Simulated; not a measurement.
# Si: one atom moved over a plane and further scans, part 2 of 2

The task, for Si: map the energy of atom 1 (Si) over a plane and strain the cell along the Voigt pattern (0, 1, 0, 0, 0, 0).

DFT PBE, scalar-relativistic, plane waves, PAW. The steps go on from the part before.

## 15. Point ε = 0.1500

input.yaml

```yaml
crystal:
  lattice:
    - [0.0, 3.1227905, 2.71547]
    - [2.71547, 0.0, 2.71547]
    - [2.71547, 3.1227905, 0.0]
  atoms:
    - { symbol: Si, position: [0.5, 0.5, 0.5] }
    - { symbol: Si, position: [0.75, 0.75, 0.75] }
basis:
  ecutwfc: 420
kpoints:
  mp_grid: { grid: [10, 10, 10] }
hamiltonian:
  xc: pbe
scf:
  occupations: { method: gaussian, width: 0.05 }
output:
  forces: true
  stress: true
  eigenvalues: true
```

Started as:

```bash
> dft run input.yaml --threads 1 --pin off --max-ram 2560MiB --backend cpu --events-out ev --progress --plain --runs-dir out
```

The program printed (excerpt; [...] marks lines left out):

```text
Warning: RAYON_NUM_THREADS=1 ignored (pool sized by the plan → 1); use --threads N
[...]
Pseudopotentials: kind: paw
Pseudopotential: Si, paw, valence charge 4, recommended cutoff 420 eV (normal), Si.paw
Functional definition: PBE
[...]
Crystal: 2 atoms, lattice volume = 46.054 Å³
Basis set: ecut = 420 eV, 895 PW (Γ), exchange–correlation on 60×54×60 points (8 copies of the dense FFT grid, shifted against one another)
Bands: 8, of which v1, the nominal top of the filled ones, is band 4 counted from 1 (3 counted from 0)
Symmetry: 16 space group operations
Space group: I41/amd (ITA 141), of the structure as read, at distance tolerance 3.6e-5 Å
k-points: 102 of 1000
[...]
SCF iter   1: F=—  HF=-1271.282487 eV  |F-HF|=—  |Δ(HF+E_count)|=         —  Δρ=1.04e-3  dr2=2.86e-4  ethr=1.77e-3  ⟨swp⟩=6.1  Hψ=7257  notcnv=0
[...]
SCF iter   6: F=-1271.282912 eV  HF=-1271.282912 eV  |F-HF|=3.25e-11  |Δ(HF+E_count)|=  2.71e-10  Δρ=5.62e-7  dr2=1.17e-10  ethr=7.74e-12  ⟨swp⟩=1.2  Hψ=2496  notcnv=0
[...]
SCF converged after 6 iterations
Free energy (F): -1271.282912 eV
[...]
E sigma→0 (E₀):  -1271.282860 eV
Entropy (-TS):   -0.000104 eV (-0.052 meV/atom)
Fermi energy:    5.273111 eV
[...]
--- Forces (eV/Å), atoms counted from 1 ---
  atom   1  Si    -0.00000000    -0.00000000     0.00000000
  atom   2  Si     0.00000000     0.00000000     0.00000000
[...]
--- Stress (GPa, compression-positive) ---
       -3.176414       0.000000      -0.000000
        0.000000     -18.260636      -0.000000
       -0.000000      -0.000000      -3.176414
  P = ⅓ Tr σ = -8.2045 GPa (-82.045 kbar)
--- Band table (eV; the first three rows and the last of 102) ---
  k-point 0: bands = ["-6.1767", "4.1752", "5.2478", "5.2478", "6.4194", "7.2720", "7.2720", "7.7877"]
[...]
```

Run time: 3.3 s. Hardware: 1 thread of Intel Xeon Platinum 8259CL at 2.50GHz (Skylake/Cascade Lake), shared host; peak memory 0.39 GiB.

## 16. Point ε = -0.1125

input.yaml: that of step 15 with these lines changed.

```diff
@@ -2,5 +2,5 @@
   lattice:
-    - [0.0, 3.1227905, 2.71547]
+    - [0.0, 2.409979625, 2.71547]
     - [2.71547, 0.0, 2.71547]
-    - [2.71547, 3.1227905, 0.0]
+    - [2.71547, 2.409979625, 0.0]
   atoms:
```

Started as:

```bash
> dft run input.yaml --threads 1 --pin off --max-ram 2560MiB --backend cpu --events-out ev --progress --plain --runs-dir out
```

The program printed (excerpt; [...] marks lines left out):

```text
Warning: RAYON_NUM_THREADS=1 ignored (pool sized by the plan → 1); use --threads N
[...]
[... 3 set-up lines as earlier in the session ...]
[...]
Crystal: 2 atoms, lattice volume = 35.541 Å³
Basis set: ecut = 420 eV, 685 PW (Γ), exchange–correlation on 50×54×50 points (8 copies of the dense FFT grid, shifted against one another)
Bands: 8, of which v1, the nominal top of the filled ones, is band 4 counted from 1 (3 counted from 0)
[... 1 set-up line as earlier in the session ...]
Space group: I41/amd (ITA 141), of the structure as read, at distance tolerance 3.3e-5 Å
k-points: 102 of 1000
[...]
SCF iter   1: F=—  HF=-1271.295592 eV  |F-HF|=—  |Δ(HF+E_count)|=         —  Δρ=1.19e-3  dr2=6.22e-4  ethr=1.77e-3  ⟨swp⟩=6.0  Hψ=7322  notcnv=0
[...]
SCF iter   6: F=-1271.295812 eV  HF=-1271.295812 eV  |F-HF|=1.81e-10  |Δ(HF+E_count)|=   1.76e-9  Δρ=1.32e-6  dr2=4.97e-10  ethr=2.39e-10  ⟨swp⟩=2.3  Hψ=2588  notcnv=0
[...]
SCF converged after 6 iterations
Free energy (F): -1271.295812 eV
[...]
E sigma→0 (E₀):  -1271.295691 eV
Entropy (-TS):   -0.000243 eV (-0.122 meV/atom)
Fermi energy:    7.587225 eV
[...]
--- Forces (eV/Å), atoms counted from 1 ---
  atom   1  Si    -0.00000000    -0.00000000     0.00000000
  atom   2  Si     0.00000000     0.00000000     0.00000000
[...]
--- Stress (GPa, compression-positive) ---
       13.424196       0.000000      -0.000000
        0.000000      20.262066      -0.000000
       -0.000000      -0.000000      13.424196
  P = ⅓ Tr σ = 15.7035 GPa (157.035 kbar)
--- Band table (eV; the first three rows and the last of 102) ---
  k-point 0: bands = ["-5.2651", "7.3157", "7.3157", "8.0884", "9.9647", "10.3823", "10.3823", "12.1940"]
[...]
```

It took 1.9 s on 1 thread of Intel Xeon Platinum 8259CL at 2.50GHz (Skylake/Cascade Lake), shared host; peak memory 0.36 GiB.

## 17. ε = 0.0750

input.yaml: that of step 16 with these lines changed.

```diff
@@ -2,5 +2,5 @@
   lattice:
-    - [0.0, 2.409979625, 2.71547]
+    - [0.0, 2.91913025, 2.71547]
     - [2.71547, 0.0, 2.71547]
-    - [2.71547, 2.409979625, 0.0]
+    - [2.71547, 2.91913025, 0.0]
   atoms:
```

Started as:

```bash
> dft run input.yaml --threads 1 --pin off --max-ram 2560MiB --backend cpu --events-out ev --progress --plain --runs-dir out
```

The program printed (excerpt; [...] marks lines left out):

```text
[...]
SCF converged after 6 iterations
Free energy (F): -1271.543939 eV
[...]
E sigma→0 (E₀):  -1271.543939 eV
Fermi energy:    5.838649 eV
[...]
--- Forces (eV/Å), atoms counted from 1 ---
  atom   1  Si    -0.00000000     0.00000000    -0.00000000
  atom   2  Si     0.00000000     0.00000000    -0.00000000
[...]
--- Stress (GPa, compression-positive) ---
       -1.588050       0.000000       0.000000
        0.000000      -9.193033       0.000000
        0.000000       0.000000      -1.588050
  P = ⅓ Tr σ = -4.1230 GPa (-41.230 kbar)
--- Band table (eV; the first three rows and the last of 102) ---
  k-point 0: bands = ["-5.9777", "5.1455", "5.6824", "5.6824", "7.9618", "7.9618", "7.9735", "8.2274"]
[...]
```

Run time: 2.3 s. Hardware: 1 thread of Intel Xeon Platinum 8259CL at 2.50GHz (Skylake/Cascade Lake), shared host; peak memory 0.37 GiB.

## 18. Point ε = -0.0375

input.yaml: that of step 17 with these lines changed.

```diff
@@ -2,5 +2,5 @@
   lattice:
-    - [0.0, 2.91913025, 2.71547]
+    - [0.0, 2.613639875, 2.71547]
     - [2.71547, 0.0, 2.71547]
-    - [2.71547, 2.91913025, 0.0]
+    - [2.71547, 2.613639875, 0.0]
   atoms:
@@ -20 +20,5 @@
   eigenvalues: true
+  write_density: true
+  write_potential: true
+  elf: true
+  volumetric_format: npy
```

Started as:

```bash
> dft run input.yaml --threads 1 --pin off --max-ram 2560MiB --backend cpu --events-out ev --progress --plain --runs-dir out
```

The program printed (excerpt; [...] marks lines left out):

```text
Warning: RAYON_NUM_THREADS=1 ignored (pool sized by the plan → 1); use --threads N
[...]
[... 3 set-up lines as earlier in the session ...]
[...]
Crystal: 2 atoms, lattice volume = 38.545 Å³
Basis set: ecut = 420 eV, 741 PW (Γ), exchange–correlation on 54×54×54 points (8 copies of the dense FFT grid, shifted against one another)
Bands: 8, of which v1, the nominal top of the filled ones, is band 4 counted from 1 (3 counted from 0)
[... 1 set-up line as earlier in the session ...]
Space group: I41/amd (ITA 141), of the structure as read, at distance tolerance 3.4e-5 Å
k-points: 102 of 1000
[...]
SCF iter   1: F=—  HF=-1271.566015 eV  |F-HF|=—  |Δ(HF+E_count)|=         —  Δρ=9.53e-4  dr2=2.19e-4  ethr=1.77e-3  ⟨swp⟩=6.0  Hψ=7377  notcnv=0
[...]
SCF iter   6: F=-1271.566391 eV  HF=-1271.566391 eV  |F-HF|=1.16e-10  |Δ(HF+E_count)|=  8.96e-10  Δρ=1.34e-6  dr2=4.58e-10  ethr=7.58e-11  ⟨swp⟩=5.1  Hψ=3704  notcnv=0
[...]
SCF converged after 6 iterations
Free energy (F): -1271.566391 eV
[...]
E sigma→0 (E₀):  -1271.566377 eV
Entropy (-TS):   -0.000028 eV (-0.014 meV/atom)
Fermi energy:    6.859516 eV
[...]
--- Forces (eV/Å), atoms counted from 1 ---
  atom   1  Si    -0.00000000     0.00000000    -0.00000000
  atom   2  Si     0.00000000     0.00000000    -0.00000000
[...]
--- Stress (GPa, compression-positive) ---
        4.844194       0.000000       0.000000
        0.000000       8.248000       0.000000
        0.000000       0.000000       4.844194
  P = ⅓ Tr σ = 5.9788 GPa (59.788 kbar)
--- Band table (eV; the first three rows and the last of 102) ---
  k-point 0: bands = ["-5.5891", "6.5530", "6.5530", "6.8154", "9.1299", "9.2674", "9.2674", "10.4284"]
[...]
```

It took 2.8 s on 1 thread of Intel Xeon Platinum 8259CL at 2.50GHz (Skylake/Cascade Lake), shared host; peak memory 0.37 GiB.

Axes a, b and c in the maps are those of this run's conventional cell (a, b, c = 3.840, 3.840, 5.227 Å).

Density in a lattice plane of the grid's cell (edges 3.84 and 5.23 Å, at 0.000 of the third edge), which holds Si.

Values in e/Å³, 12 rows by 8 columns:
```
0.03 0.04 0.04 0.06 0.08 0.06 0.04 0.04
0.08 0.06 0.04 0.04 0.03 0.04 0.04 0.06
0.19 0.14 0.07 0.03 0.02 0.03 0.07 0.14
0.36 0.28 0.13 0.06 0.03 0.06 0.13 0.28
0.22 0.29 0.24 0.11 0.08 0.11 0.24 0.29
0.05 0.27 0.40 0.24 0.18 0.24 0.40 0.27
0.22 0.47 0.56 0.45 0.36 0.45 0.56 0.47
0.36 0.45 0.56 0.47 0.23 0.47 0.56 0.45
0.19 0.25 0.40 0.28 0.06 0.28 0.40 0.25
0.08 0.11 0.24 0.30 0.23 0.30 0.24 0.11
0.03 0.05 0.13 0.28 0.36 0.28 0.13 0.05
0.02 0.03 0.07 0.14 0.18 0.14 0.07 0.03
```
Columns run along the first of these edges and rows up along the second, over one cell in 8 and 12 even steps from the bottom left corner. Atoms in the plane (fractional): Si at (0.00, 0.50), Si at (0.50, 0.25).

ELF in the same plane.

Values, 12 rows by 8 columns:
```
0.03 0.03 0.04 0.11 0.17 0.11 0.04 0.03
0.18 0.12 0.05 0.03 0.03 0.03 0.05 0.12
0.51 0.39 0.15 0.03 0.02 0.03 0.15 0.39
0.62 0.55 0.33 0.10 0.03 0.10 0.33 0.55
0.27 0.32 0.50 0.33 0.17 0.33 0.50 0.32
0.50 0.37 0.81 0.71 0.51 0.71 0.81 0.36
0.27 0.76 0.94 0.87 0.63 0.87 0.95 0.76
0.62 0.87 0.94 0.75 0.29 0.76 0.94 0.87
0.51 0.70 0.80 0.38 0.45 0.37 0.80 0.70
0.18 0.33 0.50 0.33 0.29 0.33 0.50 0.33
0.03 0.10 0.33 0.56 0.63 0.56 0.33 0.10
0.01 0.03 0.14 0.39 0.51 0.39 0.14 0.03
```
Columns run along the first of these edges and rows up along the second, over one cell in 8 and 12 even steps from the bottom left corner. Atoms in the plane (fractional): Si at (0.00, 0.50), Si at (0.50, 0.25).

Both are smooth fields of the valence electrons: close to the nuclei they are not physical.

Maxima of ELF outside the ion cores: 0.96 on the Si–Si line, 1.1 Å from Si.

## 19. ε = 0.1312

input.yaml: that of step 18 with these lines changed.

```diff
@@ -2,5 +2,5 @@
   lattice:
-    - [0.0, 2.613639875, 2.71547]
+    - [0.0, 3.071739664, 2.71547]
     - [2.71547, 0.0, 2.71547]
-    - [2.71547, 2.613639875, 0.0]
+    - [2.71547, 3.071739664, 0.0]
   atoms:
@@ -20,5 +20 @@
   eigenvalues: true
-  write_density: true
-  write_potential: true
-  elf: true
-  volumetric_format: npy
```

Started as:

```bash
> dft run input.yaml --threads 1 --pin off --max-ram 2560MiB --backend cpu --events-out ev --progress --plain --runs-dir out
```

The program printed (excerpt; [...] marks lines left out):

```text
[...]
SCF converged after 6 iterations
Free energy (F): -1271.363979 eV
[...]
E sigma→0 (E₀):  -1271.363964 eV
Entropy (-TS):   -0.000030 eV (-0.015 meV/atom)
Fermi energy:    5.406904 eV
[...]
--- Forces (eV/Å), atoms counted from 1 ---
  atom   1  Si     0.00000000     0.00000000     0.00000000
  atom   2  Si     0.00000000     0.00000000     0.00000000
[...]
--- Stress (GPa, compression-positive) ---
       -2.919341       0.000000       0.000000
        0.000000     -16.214805       0.000000
        0.000000       0.000000      -2.919341
  P = ⅓ Tr σ = -7.3512 GPa (-73.512 kbar)
--- Band table (eV; the first three rows and the last of 102) ---
  k-point 0: bands = ["-6.1305", "4.4084", "5.3481", "5.3481", "6.8024", "7.4341", "7.4341", "7.8887"]
[...]
```

Wall time 2.2 s (1 thread of Intel Xeon Platinum 8259CL at 2.50GHz (Skylake/Cascade Lake), shared host); peak memory 0.39 GiB.

## 20. All points together

The scan, with free energies counted from the undisturbed cell:

| ε | ΔE (meV/atom) | stress on the pattern (GPa) | pressure (GPa) | gap on the mesh (eV) |
| --- | --- | --- | --- | --- |
| -0.1500 | 268.2 | -25.89 | 21.6 | 0.00 |
| -0.1125 | 159.2 | -20.26 | 15.7 | 0.00 |
| -0.0750 | 77.4 | -14.61 | 10.6 | 0.00 |
| -0.0375 | 23.9 | -8.25 | 6.0 | 0.10 |
| 0.0000 | 0.0 | -2.01 | 2.0 | 0.58 |
| 0.0375 | 4.4 | 3.83 | -1.3 | 0.45 |
| 0.0750 | 35.2 | 9.19 | -4.1 | 0.32 |
| 0.1125 | 89.8 | 14.02 | -6.4 | 0.19 |
| 0.1312 | 125.1 | 16.21 | -7.4 | 0.13 |
| 0.1500 | 165.7 | 18.26 | -8.2 | 0.07 |

Where the gap reads zero, the mesh chosen for the insulator is on the coarse side.

## 21. What came out

The summary covers parts 1 to 2.

```
                                                       quantity                                       value
                    highest point (one atom moved over a plane)  0.531 eV/cell at (p, q) = (-0.200, -0.200)
lowest point away from the origin (one atom moved over a plane)            0.068 eV/cell at (-0.100, 0.000)
       slope of the stress at ε = 0, over ±0.0375 (strain scan)                                     161 GPa
```

What this shows: One atom moved over a plane: no computed point lies below the origin. Read as harmonic, the points at ±0.100 Å give force constants of 13.53 eV/Å² along p and 13.53 eV/Å² along q, so the site is nearly isotropic in this plane. The gap on the mesh runs from 0.00 to 0.58 eV over the map. Strain scan: the slope of the stress at zero strain, 161 GPa, estimates C22 with clamped ions in this Cartesian frame; letting the atoms relax could not make it stiffer. The step is wide, so higher orders mix in. The reference stands under 2.0 GPa, so this is no zero-stress constant. The undisturbed cell stays the lowest of the sampled points. Compression costs more than tension: 268.2 against 165.7 meV/atom at the ends. The gap on the mesh, 0.58 eV at the start, reads zero at ε = -0.1500.
